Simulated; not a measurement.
# Sr4As2O: a jump into a vacancy on the As sites, part 2 of 2

The task, for Sr4As2O: relax the cell and estimate the barrier for vacancy migration on the As sites.

DFT PBE, scalar-relativistic, plane waves, PAW.

## 4. Changing settings: occupations.width 0.1, dr2_threshold 1.0e-08

Input file input.yaml:

```yaml
crystal:
  lattice:
    - [-2.4360245957, 2.4360245957, 8.2210078281]
    - [2.4360245957, -2.4360245957, 8.2210078281]
    - [2.4360245957, 2.4360245957, -8.2210078281]
  atoms:
    - { symbol: Sr, position: [0.67382998, 0.67382998, 0.0] }
    - { symbol: Sr, position: [0.32617002, 0.32617002, 0.0] }
    - { symbol: Sr, position: [0.5, 0.0, 0.5] }
    - { symbol: Sr, position: [0.0, 0.5, 0.5] }
    - { symbol: As, position: [0.8638665819, 0.8638665819, 0.0] }
    - { symbol: As, position: [0.1361334181, 0.1361334181, 0.0] }
    - { symbol: O, position: [0.5, 0.5, 0.0] }
basis:
  ecutwfc: 420
kpoints:
  mp_grid: { grid: [8, 8, 8] }
hamiltonian:
  xc: pbe
scf:
  occupations: { method: gaussian, width: 0.1 }
  convergence: { dr2_threshold: 1.0e-08 }
output:
  forces: true
  eigenvalues: true
  stress: true
```

Launch:

```console
$ dft run input.yaml --threads 4 --pin off --max-ram 9216MiB --backend cpu --events-out ev --progress --plain --runs-dir out
```

Standard output, cut to the lines that bear on the results:

```text
Warning: output.stress: scf.convergence.dr2_threshold = 1e-8 eV is looser than the 7e-10 eV advised for a printed stress (1e-10 eV for each atom of the cell: 7). What an SCF threshold leaves in a stress goes as its square root, and in the free energy as the threshold itself, and one [...]
Warning: RAYON_NUM_THREADS=4 ignored (pool sized by the plan → 4); use --threads N
[...]
Pseudopotentials: kind: paw
Pseudopotential: Sr, paw, valence charge 10, recommended cutoff 420 eV (normal), Sr.paw
Pseudopotential: As, paw, valence charge 15, recommended cutoff 420 eV (normal), As.paw
Pseudopotential: O, paw, valence charge 6, recommended cutoff 420 eV (normal), O.paw
Functional definition: PBE
[...]
Crystal: 7 atoms, lattice volume = 195.141 Å³
Basis set: ecut = 420 eV, 3783 PW (Γ), FFT grids on a1+a3, a2+a3, a3, exchange–correlation on 72×72×120 points (8 copies of the dense FFT grid, shifted against one another)
Bands: 46, of which v1, the nominal top of the filled ones, is band 38 counted from 1 (37 counted from 0)
[...]
k-points: 59 of 512
[...]
SCF iter   1: F=—  HF=-24465.405522 eV  |F-HF|=—  |Δ(HF+E_count)|=         —  Δρ=1.72e-3  dr2=9.45e-3  ethr=1.77e-3  ⟨swp⟩=12.0  Hψ=14408  notcnv=0
[...]
SCF iter   8: F=-24465.406630 eV  HF=-24465.406630 eV  |F-HF|=6.37e-10  |Δ(HF+E_count)|=  4.26e-10  Δρ=1.70e-6  dr2=9.15e-9  ethr=1.32e-11  ⟨swp⟩=8.2  Hψ=12589  notcnv=0
[...]
SCF converged after 8 iterations
Free energy (F): -24465.406630 eV
[...]
E sigma→0 (E₀):  -24465.406630 eV
Fermi energy:    8.236940 eV
[...]
--- Forces (eV/Å), atoms counted from 1 ---
  atom   1  Sr     0.00000000    -0.00000000     0.00130622
  atom   2  Sr     0.00000000     0.00000000    -0.00130622
  atom   3  Sr    -0.00000000     0.00000000    -0.00000000
  atom   4  Sr    -0.00000000     0.00000000     0.00000000
  atom   5  As     0.00000000    -0.00000000     0.00446172
  atom   6  As    -0.00000000     0.00000000    -0.00446172
  atom   7  O      0.00000000     0.00000000    -0.00000000
[...]
--- Stress (GPa, compression-positive) ---
       -0.006032       0.000000       0.000000
        0.000000      -0.006032       0.000000
        0.000000      -0.000000       0.015132
  P = ⅓ Tr σ = 0.0010 GPa (0.010 kbar)
--- Band table (eV; the first three rows and the last of 59) ---
[...]
```

Wall time 8 s (4 threads of Arm Neoverse V1, shared host); peak memory 0.76 GiB.

```csv
run,ending,energy change,pressure (GPa),gap (eV),force (eV/Å),cycles,time
step 3,converged,0,0.0,1.21,0.00,-,38 s
variant,converged,0.0 meV/atom (σ→0),0.0,1.21,0.00,8,8 s
```

The changed input (smearing and convergence setting) leaves the energy the same to the digits printed.

## 5. The vacancy and the jump

The supercell lacks one As atom, at fractional position (0.803, 0.728, 0.667), and holds 20 atoms. Atom 15 (As), 4.48 Å away, is to jump into the empty site. The cell is fixed.

## 6. Relaxing around the vacancy

Input file input.yaml:

```yaml
crystal:
  lattice:
    - [-4.8720491915, -4.8720491915, 0.0]
    - [-2.4360245957, -2.4360245957, 8.2210078281]
    - [-9.7440983829, 4.8720491915, 0.0]
  atoms:
    - { symbol: Sr, position: [0.9928366866, 0.3476599601, 0.6666666667] }
    - { symbol: Sr, position: [0.6595033533, 0.3476599601, 0.3333333333] }
    - { symbol: Sr, position: [0.32617002, 0.3476599601, 0.0] }
    - { symbol: Sr, position: [0.3404966467, 0.6523400399, 0.6666666667] }
    - { symbol: Sr, position: [0.0071633134, 0.6523400399, 0.3333333333] }
    - { symbol: Sr, position: [0.67382998, 0.6523400399, 0.0] }
    - { symbol: Sr, position: [0.3333333333, 0.0, 0.8333333333] }
    - { symbol: Sr, position: [0.0, 0.0, 0.5] }
    - { symbol: Sr, position: [0.6666666667, 0.0, 0.1666666667] }
    - { symbol: Sr, position: [0.5, 0.0, 0.5] }
    - { symbol: Sr, position: [0.1666666667, 0.0, 0.1666666667] }
    - { symbol: Sr, position: [0.8333333333, 0.0, 0.8333333333] }
    - { symbol: As, position: [0.4694667515, 0.7277331638, 0.3333333333] }
    - { symbol: As, position: [0.1361334181, 0.7277331638, 0.0] }
    - { symbol: As, position: [0.5305332485, 0.2722668362, 0.6666666667] }
    - { symbol: As, position: [0.1971999152, 0.2722668362, 0.3333333333] }
    - { symbol: As, position: [0.8638665819, 0.2722668362, 0.0] }
    - { symbol: O, position: [0.1666666667, 0.0, 0.6666666667] }
    - { symbol: O, position: [0.8333333333, 0.0, 0.3333333333] }
    - { symbol: O, position: [0.5, 0.0, 0.0] }
basis:
  ecutwfc: 420
kpoints:
  mp_grid: { grid: [4, 4, 4] }
hamiltonian:
  xc: pbe
scf:
  occupations: { method: gaussian, width: 0.05 }
output:
  forces: true
  stress: true
  eigenvalues: true
  write_density: true
  write_potential: true
  elf: true
  volumetric_format: npy
relax:
  adjacent_minimum: "off"
  f_tol: 0.02
  max_steps: 50
```

Launch:

```console
$ dft run input.yaml --threads 4 --pin off --max-ram 9216MiB --backend cpu --events-out ev --progress --plain --runs-dir out
```

Standard output:

```text
Warning: output.stress: scf.convergence.dr2_threshold = 1e-7 eV (the SCF's general default) is looser than the 2e-9 eV advised for a printed stress (1e-10 eV for each atom of the cell: 20). What an SCF threshold leaves in a stress goes as its square root, and in the free energy as the threshold itself, and one threshold admits the most on a small cell: of the crystals measured, under no hybrid functional and no lock of the moments, on runs that ended without the residual-converged pass, on stresses that held no estimate of that error, the worst erred by over 100 MPa in a component at 1e-7 eV an atom and by under 5 at 1e-10. Every solve of this run answers to scf.convergence.dr2_threshold, and the tensor of one is reported: a single SCF on the reported geometry and on this run's grids (its basis.xc_grid and basis.ecutrho_ratio typed), with scf.convergence.dr2_threshold at 2e-9 eV or tighter, prints it and tightens no other solve. Else set scf.convergence.dr2_threshold to 2e-9 eV or tighter. The threshold is an SCF's pass mark: one that does not reach it within its budget of iterations ends unconverged, or closes short of it on a stop that the run arms, and scf.convergence.dr2_threshold's page says what that costs each kind of run
Warning: RAYON_NUM_THREADS=4 ignored (pool sized by the plan → 4); use --threads N
[... 10 set-up lines as earlier in the session ...]
Crystal: 20 atoms, lattice volume = 585.423 Å³
Basis set: ecut = 420 eV, 11415 PW (Γ), exchange–correlation on 96×120×150 points (8 copies of the dense FFT grid, shifted against one another)
Bands: 128, of which v1, the nominal top of the filled ones, is band 107 counted from 1 (106 counted from 0)
Symmetry: 4 space group operations
Space group: Fmm2 (ITA 42), of the structure as read, at distance tolerance 8.4e-5 Å
k-points: 18 of 64 (time reversal used)
[... 10 set-up lines as earlier in the session ...]
SCF iter   1: F=—  HF=-68535.924097 eV  |F-HF|=—  |Δ(HF+E_count)|=         —  Δρ=2.55e-3  dr2=2.73e-1  ethr=1.77e-3  ⟨swp⟩=12.9  Hψ=13934  notcnv=0  defer=12
preconditioner: auto → Kerker (q_TF=auto, 2.305 Å⁻¹)  [metal: Δε(μ)=0.014 eV  Ē_g=5.772 eV  σ=0.050 eV  W_gap=0.15  n_scr=110 (ndim 8)  ℏωp=12.0 eV  f_vac=0.000  D(μ)=12.36/eV (n_scr^D=72)]
SCF iter   2: F=—  HF=-68535.906727 eV  |F-HF|=—  |Δ(HF+E_count)|=   1.74e-2  Δρ=1.70e-3  dr2=1.62e-1  ethr=1.28e-4  ⟨swp⟩=1.3  Hψ=2681  notcnv=0  defer=34
SCF iter   3: F=—  HF=-68535.891730 eV  |F-HF|=—  |Δ(HF+E_count)|=   1.50e-2  Δρ=2.46e-3  dr2=6.44e-2  ethr=7.61e-5  ⟨swp⟩=2.1  Hψ=2645  notcnv=0  defer=34
SCF iter   4: F=—  HF=-68535.879609 eV  |F-HF|=—  |Δ(HF+E_count)|=   1.21e-2  Δρ=5.44e-4  dr2=5.58e-3  ethr=3.02e-5  ⟨swp⟩=2.2  Hψ=3382  notcnv=0  defer=34
SCF iter   5: F=—  HF=-68535.878545 eV  |F-HF|=—  |Δ(HF+E_count)|=   1.06e-3  Δρ=1.83e-4  dr2=5.79e-4  ethr=2.62e-6  ⟨swp⟩=2.1  Hψ=2767  notcnv=0  defer=241
SCF iter   6: F=—  HF=-68535.878486 eV  |F-HF|=—  |Δ(HF+E_count)|=   5.92e-5  Δρ=8.16e-5  dr2=1.18e-4  ethr=2.72e-7  ⟨swp⟩=2.1  Hψ=4019  notcnv=0  defer=240
SCF iter   7: F=—  HF=-68535.878464 eV  |F-HF|=—  |Δ(HF+E_count)|=   2.15e-5  Δρ=4.75e-5  dr2=2.77e-5  ethr=5.52e-8  ⟨swp⟩=2.0  Hψ=3772  notcnv=0  defer=240
SCF iter   8: F=-68535.878452 eV  HF=-68535.878455 eV  |F-HF|=2.57e-6  |Δ(HF+E_count)|=   9.64e-6  Δρ=2.22e-5  dr2=6.12e-6  ethr=4.69e-9  ⟨swp⟩=21.1  Hψ=25414  notcnv=0
SCF 1 converged in 8 iterations: F = -68535.878452 eV  dr2 = 6.12e-6
relax step   1: F+E_penalty+E_count = -68535.87845224 eV  Δ(F+E_penalty+E_count) = +0.000e0 eV  max|allowed force component| = 2.891e-1 eV/Å  Δτ_max = 0.0000 Å  (8 SCF iters, dr2 threshold 1.00e-5 eV, accepted)
[... from here on, the SCF cycles and remarks between the steps are left out ...]
relax step   2: F+E_penalty+E_count = -68535.90165329 eV  Δ(F+E_penalty+E_count) = -2.320e-2 eV  max|allowed force component| = 4.470e-1 eV/Å  Δτ_max = 0.1954 Å  (10 SCF iters, dr2 threshold 5.23e-6 eV, accepted)
relax step   3: F+E_penalty+E_count = -68535.98795255 eV  Δ(F+E_penalty+E_count) = -8.630e-2 eV  max|allowed force component| = 5.746e-2 eV/Å  Δτ_max = 0.0692 Å  (8 SCF iters, dr2 threshold 1.25e-5 eV, accepted)
relax step   4: F+E_penalty+E_count = -68535.99772248 eV  Δ(F+E_penalty+E_count) = -9.770e-3 eV  max|allowed force component| = 9.718e-2 eV/Å  Δτ_max = 0.0688 Å  (11 SCF iters, accepted)
relax step   5: F+E_penalty+E_count = -68536.00570201 eV  Δ(F+E_penalty+E_count) = -7.980e-3 eV  max|allowed force component| = 1.277e-1 eV/Å  Δτ_max = 0.0203 Å  (8 SCF iters, dr2 threshold 5.90e-7 eV, accepted)
relax step   6: F+E_penalty+E_count = -68536.02021622 eV  Δ(F+E_penalty+E_count) = -1.451e-2 eV  max|allowed force component| = 1.840e-1 eV/Å  Δτ_max = 0.0777 Å  (6 SCF iters, dr2 threshold 1.63e-5 eV, accepted)
relax step   7: F+E_penalty+E_count = -68536.02929362 eV  Δ(F+E_penalty+E_count) = -9.077e-3 eV  max|allowed force component| = 1.937e-1 eV/Å  Δτ_max = 0.0681 Å  (6 SCF iters, dr2 threshold 3.38e-5 eV, accepted)
Step cancelled. What follows is not a result of the run: it is the report of the last solve that finished, which converged after 6 SCF iterations.
Free energy (F): -68536.029294 eV
Harris-Foulkes:  -68536.029301 eV  (|F-HF|=7.33e-6)
Internal energy: -68536.013374 eV  (E = F + TS)
E sigma→0 (E₀):  -68536.021334 eV
Entropy (-TS):   -0.015920 eV (-0.796 meV/atom)
Fermi energy:    8.819976 eV
--- Per-component energies (eV) ---
  E_band       = -2474.072225
  E_kinetic    = 3988.080722
  E_local      = -20805.268534  (includes V_loc(G=0)·N_el)
  E_nonlocal   = -784.170389
  E_hartree    = 8597.961523
  E_xc         = -2703.020131
  E_vxc        = -2631.121533  (∫ρ·V_xc dr)
  E_paw        = -41987.216010  (= ΣΔE_a)
  E_vpaw       = 562.600137  (= ΣTr[D̂ρ^β])
  E_aug_tail   = 0.007257  (compensation charges beyond the density's cutoff)
  E_ewald      = -14842.387812
  E_smearing   = -0.015920  (= −TS)
  E_closure    = 0.000000  (closes the sum)
  Σ components = -68536.029294   (vs F -68536.029294, Δ=0.00e0)
--- Forces (eV/Å), atoms counted from 1 ---
  atom   1  Sr     0.00000000     0.00000000     0.02523497
  atom   2  Sr    -0.00537445     0.00537445     0.04040121
  atom   3  Sr     0.00537445    -0.00537445     0.04040121
  atom   4  Sr     0.00000000     0.00000000     0.00605946
  atom   5  Sr    -0.03651851     0.03651851    -0.02067570
  atom   6  Sr     0.03651851    -0.03651851    -0.02067570
  atom   7  Sr     0.12637917    -0.01880141     0.04865205
  atom   8  Sr    -0.12637917     0.01880141     0.04865205
  atom   9  Sr    -0.00000000    -0.00000000    -0.00096375
  atom  10  Sr    -0.01880141     0.12637917     0.04865205
  atom  11  Sr    -0.00000000    -0.00000000    -0.00096375
  atom  12  Sr     0.01880141    -0.12637917     0.04865205
  atom  13  As     0.00334583    -0.00334583    -0.01464217
  atom  14  As    -0.00334583     0.00334583    -0.01464217
  atom  15  As    -0.00000000    -0.00000000    -0.00980767
  atom  16  As     0.00098830    -0.00098830    -0.02375474
  atom  17  As    -0.00098830     0.00098830    -0.02375474
  atom  18  O     -0.00000000    -0.00000000    -0.19374070
  atom  19  O      0.01316532    -0.01316532     0.00843244
  atom  20  O     -0.01316532     0.01316532     0.00843244
  max |Σ_I F_I| component: 5.12e-5 eV/Å
--- Band table (eV; the first three rows and the last of 18) ---
  k-point 0: bands = ["-28.2813", "-27.9585", "-27.9575", "-27.9148", "-27.8098", "-27.8076", "-27.3075", "-27.2650", "-27.2195", "-27.2053", "-27.2026", "-27.1269", "-26.5720", "-26.5709", "-26.5658", "-26.5615", "-26.5614", "-26.5110", "-26.5109", "-26.5094", "-26.5093", "-26.4981", "-26.4979", "-26.4937", "-26.4935", "-26.4906", "-26.4905", "-26.4771", "-26.4770", "-26.4740", "-26.4739", "-26.4632", "-26.4631", "-26.4581", "-26.4580", "-26.4545", "-26.4545", "-11.4672", "-11.4378", "-10.3834", "-10.2849", "-10.2676", "-10.2376", "-10.0206", "-10.0089", "-9.9980", "-9.9976", "-9.9934", "-9.9852", "-9.9597", "-9.9237", "-9.8622", "-9.8441", "-9.8424", "-9.8352", "-9.8309", "-9.7972", "-9.7627", "-9.7517", "-9.6948", "-9.6796", "-9.5287", "-9.4034", "-9.3631", "-9.3155", "-9.2976", "-9.2964", "-9.2302", "-9.1823", "-9.1028", "-9.0337", "-9.0334", "-8.9572", "-8.9030", "-7.7567", "-7.7472", "-1.8929", "-1.6015", "-1.5620", "-1.5500", "-1.5149", "3.8119", "3.8437", "3.9022", "3.9286", "3.9745", "4.0024", "4.3023", "5.0620", "5.1748", "5.1794", "5.5163", "5.7315", "5.9426", "6.0009", "6.0351", "6.1163", "6.1590", "6.2039", "6.3734", "6.4058", "6.5509", "6.8189", "6.8216", "6.8962", "7.1793", "8.8267", "9.2282", "9.2315", "9.2573", "9.2889", "9.3212", "9.3759", "9.5293", "9.7539", "9.7974", "9.8154", "9.9661", "10.0960", "10.2785", "10.3189", "10.3866", "10.4782", "10.6822", "10.8843", "10.9304", "11.1608", "11.2054"]
[... 3 lines left out ...]
End of that report.
Error: SIGTERM received: cancelled by the caller after 7 completed ionic steps
```

It took 7.3 min on 4 threads of Arm Neoverse V1, shared host.

It was stopped at the time limit.

## 7. What came out

The summary covers parts 1 to 2. Changes of volume or cell count from the first structure of part 1.

```
                                                                      quantity                                                                       value
                                                   relaxed cell (conventional)  a = 4.872 Å, b = 4.872 Å, c = 16.442 Å, α = 90.00°, β = 90.00°, γ = 90.00°
                                                          space group (0.01 Å)                                                            I4/mmm (No. 139)
                                                                        volume                                                               27.88 Å³/atom
       formation energy (elements from runs with the same settings, not shown)                                                               -1.61 eV/atom
                                                     As vacancy, atoms relaxed                                                                     timeout
step 4, run with occupations.width 0.1, dr2_threshold 1.0e-08 (against step 3)                                                                0.0 meV/atom
```

What this shows: Relaxation raised the volume by 1.2 %. 
